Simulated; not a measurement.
# InP (F-43m): band-curvature effective masses by finite differences, by script

A script is to give band-curvature effective masses by finite differences; the system is InP (F-43m).

The COD entry's cell or inner coordinates are ideal or old and differ from later refinements, so a difference from it is no clean test against experiment.

Computed with an electronic-structure code, driven from Python. Level of theory: DFT PBE, plane waves, PAW.

## (1) Starting point

Symmetry: F-43m, No. 216, cubic system. Conventional cell: a = 5.861 Å, b = 5.861 Å, c = 5.861 Å, α = 90.00°, β = 90.00°, γ = 90.00°. In (site symmetry -43m) is surrounded by 4 P at 2.54 Å. P (site symmetry -43m) has 4 In at 2.54 Å as nearest neighbours.

The script holds or builds the structure itself.

## (2) The code

Contents of inp_mass.py:

```python
# -*- coding: utf-8 -*-
import dft
import numpy as np

inp = (
    dft.Lattice.of((0.0, 2.9305, 2.9305), (2.9305, 0.0, 2.9305), (2.9305, 2.9305, 0.0))
    .atom("In", (0.0, 0.0, 0.0))
    .atom("P", (0.25, 0.25, 0.25))
)

model = (
    inp.calculation()
    .functional(dft.Functional.PBE)
    .kpoints(6)
    .occupations("fixed")
)
out = model.band_table().run(threads=1)
data = out.report
levels = np.array(data["eigenvalues_ev"])
filled = round(data["n_electrons"] / 2)
edges = {"top filled band": (filled - 1, levels[:, filled - 1].argmax()), "lowest empty band": (filled, levels[:, filled].argmin())}
gap = levels[:, filled].min() - levels[:, filled - 1].max()
print(f"gap on the mesh {gap:.3f} eV")
if gap <= 0.05:
    print("no gap: band-edge masses have no meaning here")
    edges = {}
reciprocal = 2 * np.pi * np.linalg.inv(out.lattice.cell_ang).T
step = 0.01  # 1/A

pairs = [(0, 1), (0, 2), (1, 2)]
moves = [sign * axis for axis in np.eye(3) for sign in (-1, 1)]
moves += [s1 * np.eye(3)[i] + s2 * np.eye(3)[j] for i, j in pairs for s1 in (1, -1) for s2 in (1, -1)]
for name, (band, index) in edges.items():
    together = int(np.sum(np.abs(levels[index] - levels[index, band]) < 2e-3))
    print(name, "at k =", np.round(data["kpoints_frac"][index], 4), f"E = {levels[index, band]:.4f} eV, degeneracy {together}")
    centre = np.array(data["kpoints_frac"][index]) @ reciprocal
    points = [centre] + [centre + step * move for move in moves]
    table = model.band_structure(points, intervals=1, cartesian=True).run(threads=1).band_structure().channels[0].eigenvalues_ev
    if together > 1:
        level = np.flatnonzero(np.abs(levels[index] - levels[index, band]) < 2e-3)
        along = (table[1, level] + table[2, level] - 2 * table[0, level]) / step ** 2
        print("  degenerate level, no single mass tensor; masses of its branches along x:", np.round(7.61996 / along, 3), "m_e")
        continue
    e = table[:, band]
    hessian = np.diag((e[1:7:2] + e[2:7:2] - 2 * e[0]) / step ** 2)
    for (i, j), (pp, pm, mp, mm) in zip(pairs, e[7:].reshape(3, 4)):
        hessian[i, j] = hessian[j, i] = (pp - pm - mp + mm) / (4 * step ** 2)
    curvatures, axes = np.linalg.eigh(hessian)
    slope = (e[2:7:2] - e[1:7:2]) / (2 * step)
    print("  slope (eV A):", np.round(slope, 3) + 0.0, "" if np.abs(slope).max() < 0.05 else "- no extremum here, so these are local curvatures and no band-edge masses")
    for curvature, axis in zip(curvatures, axes.T):
        print(f"  principal mass {7.61996 / curvature:8.3f} m_e along", np.round(axis, 2) + 0.0)
```

## (3) The calls as engine input

The engine receives this input (first run):

```yaml
crystal:
  lattice:
    - [0.0, 2.9305, 2.9305]
    - [2.9305, 0.0, 2.9305]
    - [2.9305, 2.9305, 0.0]
  atoms:
    - { symbol: In, position: [0.0, 0.0, 0.0] }
    - { symbol: P, position: [0.25, 0.25, 0.25] }
kpoints:
  mp_grid:
    grid: [6, 6, 6]
hamiltonian:
  xc: pbe
scf:
  occupations:
    method: fixed
output:
  eigenvalues: true
```

## (4) Launch

Launch:

```console
$ python inp_mass.py
```

What it wrote:

```text
DeckWarning: basis.ecutwfc = 420 eV, auto-derived from the records' recommended cutoffs: set by In (normal level)
gap on the mesh 0.713 eV
top filled band at k = [0. 0. 0.] E = 7.0025 eV, degeneracy 3
  degenerate level, no single mass tensor; masses of its branches along x: [-0.056 -0.431 -0.431] m_e
lowest empty band at k = [0. 0. 0.] E = 7.7159 eV, degeneracy 1
  slope (eV A): [0. 0. 0.]
  principal mass    0.056 m_e along [-0.05  0.03  1.  ]
  principal mass    0.056 m_e along [-0.87  0.5  -0.06]
  principal mass    0.056 m_e along [-0.5  -0.87  0.  ]
```

(Warnings from the package without file and line.)

Wall time 4.8 s (1 thread of Arm Neoverse V1, shared host); peak memory 0.36 GiB.

## (5) Inputs of later runs

The engine's inputs for the other runs:

Run 2, against run 1:

```diff
@@ -11,0 +12,22 @@
+  band_path:
+    path:
+      - [0.0, 0.0, 0.0]
+      - [0.0, -0.0046640356073079925, -0.0046640356073079925]
+      - [0.0, 0.0046640356073079925, 0.0046640356073079925]
+      - [-0.0046640356073079925, 0.0, -0.0046640356073079925]
+      - [0.0046640356073079925, 0.0, 0.0046640356073079925]
+      - [-0.0046640356073079925, -0.0046640356073079925, 0.0]
+      - [0.0046640356073079925, 0.0046640356073079925, 0.0]
+      - [0.0046640356073079925, 0.0046640356073079925, 0.009328071214615985]
+      - [-0.0046640356073079925, 0.0046640356073079925, 0.0]
+      - [0.0046640356073079925, -0.0046640356073079925, 0.0]
+      - [-0.0046640356073079925, -0.0046640356073079925, -0.009328071214615985]
+      - [0.0046640356073079925, 0.009328071214615985, 0.0046640356073079925]
+      - [-0.0046640356073079925, 0.0, 0.0046640356073079925]
+      - [0.0046640356073079925, 0.0, -0.0046640356073079925]
+      - [-0.0046640356073079925, -0.009328071214615985, -0.0046640356073079925]
+      - [0.009328071214615985, 0.0046640356073079925, 0.0046640356073079925]
+      - [0.0, -0.0046640356073079925, 0.0046640356073079925]
+      - [0.0, 0.0046640356073079925, -0.0046640356073079925]
+      - [-0.009328071214615985, -0.0046640356073079925, -0.0046640356073079925]
+    npoints: 1
@@ -17,2 +38,0 @@
-output:
-  eigenvalues: true
```

Run 3, against run 1:

```diff
@@ -11,0 +12,22 @@
+  band_path:
+    path:
+      - [0.0, 0.0, 0.0]
+      - [0.0, -0.0046640356073079925, -0.0046640356073079925]
+      - [0.0, 0.0046640356073079925, 0.0046640356073079925]
+      - [-0.0046640356073079925, 0.0, -0.0046640356073079925]
+      - [0.0046640356073079925, 0.0, 0.0046640356073079925]
+      - [-0.0046640356073079925, -0.0046640356073079925, 0.0]
+      - [0.0046640356073079925, 0.0046640356073079925, 0.0]
+      - [0.0046640356073079925, 0.0046640356073079925, 0.009328071214615985]
+      - [-0.0046640356073079925, 0.0046640356073079925, 0.0]
+      - [0.0046640356073079925, -0.0046640356073079925, 0.0]
+      - [-0.0046640356073079925, -0.0046640356073079925, -0.009328071214615985]
+      - [0.0046640356073079925, 0.009328071214615985, 0.0046640356073079925]
+      - [-0.0046640356073079925, 0.0, 0.0046640356073079925]
+      - [0.0046640356073079925, 0.0, -0.0046640356073079925]
+      - [-0.0046640356073079925, -0.009328071214615985, -0.0046640356073079925]
+      - [0.009328071214615985, 0.0046640356073079925, 0.0046640356073079925]
+      - [0.0, -0.0046640356073079925, 0.0046640356073079925]
+      - [0.0, 0.0046640356073079925, -0.0046640356073079925]
+      - [-0.009328071214615985, -0.0046640356073079925, -0.0046640356073079925]
+    npoints: 1
@@ -17,2 +38,0 @@
-output:
-  eigenvalues: true
```

## (6) The runs side by side

One row for each of the 3 runs:

```csv
run,kind of run,energy from run 1 (meV/atom),gap on the mesh (eV),SCF cycles,CPU time (s)
1,single point,0.00,0.71,6,1.1
2,band path,0.00,0.71,6,1.5
3,band path,0.00,0.71,6,1.6
```

## (7) Results

| quantity | value |
| --- | --- |
| runs compared | 3 |
| top filled band at k (as printed) | [0. 0. 0.] E = 7.0025 eV, degeneracy 3 |
| lowest empty band at k (as printed) | [0. 0. 0.] E = 7.7159 eV, degeneracy 1 |
| slope (eV A) (as printed) | [0. 0. 0.] |

**Reading.** All 3 runs converged. Notes:
- The computed bands are complete only to about 4.1 eV above the Fermi level.
- Of the deposited cell: the entry's cell lengths or inner coordinates differ somewhat from later room-temperature determinations.
- Levels are Kohn-Sham eigenvalues on this mesh, without spin-orbit coupling.
- The masses are finite-difference curvatures at extrema found on a coarse mesh, which needn't be the true band edges; a step that is long against the gap makes them too heavy. Negative values are curvatures of valence bands (the hole mass is their size). Spin-orbit coupling is left out, and light masses scale with the Kohn-Sham gap.
